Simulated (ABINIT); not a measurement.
# RuRh: single point with PBEsol

The system is RuRh.

```
Rh Ru
1.0
     2.70942    0.00000    0.00000
    -1.35471    2.34642    0.00000
     0.00000    0.00000    4.29837
Rh Ru
1 1
Direct
  0.66667 0.33333 0.00000
  0.00000 0.00000 0.50000
```

The cell comes from a database or a generator and needn't be the stable form of this composition.

```yaml
Program: ABINIT 10.8.3 (patched build)
Task: single point
Functional: PBEsol
Potentials_or_basis: PseudoDojo NC SR PBEsol v0.4.1 standard
Cutoff: 1197 eV
k_mesh: 11 × 11 × 6
Occupations: fermi-dirac, width 0.05 eV
Spin: no spin polarisation
```

- Pressure: -5.4 GPa
- Band gap on the k mesh: none (metal or under the smearing width)
- Valence electrons inside the program's atomic spheres: Rh 14.05; Ru 12.83

Stress tensor (GPa, compression positive):
```
-5.39  0.00  0.00
 0.00 -5.39  0.00
 0.00  0.00 -5.52
```

Levels at points of the mesh, in eV from the Fermi level:
```csv
k point,band 13,band 14,band 15,band 16,band 17,band 18,band 19,band 20
"(0.00, 0.00, 0.00)",-2.88,-2.20,-2.20,-1.97,-1.97,0.60,0.60,0.86
"(0.00, 0.00, 0.50)",-3.34,-2.98,-2.98,-2.92,-0.40,-0.40,0.27,0.27
```

Wall time 100 s on 1 thread of Arm Neoverse V2 (shared host), peak memory 0.12 GiB.
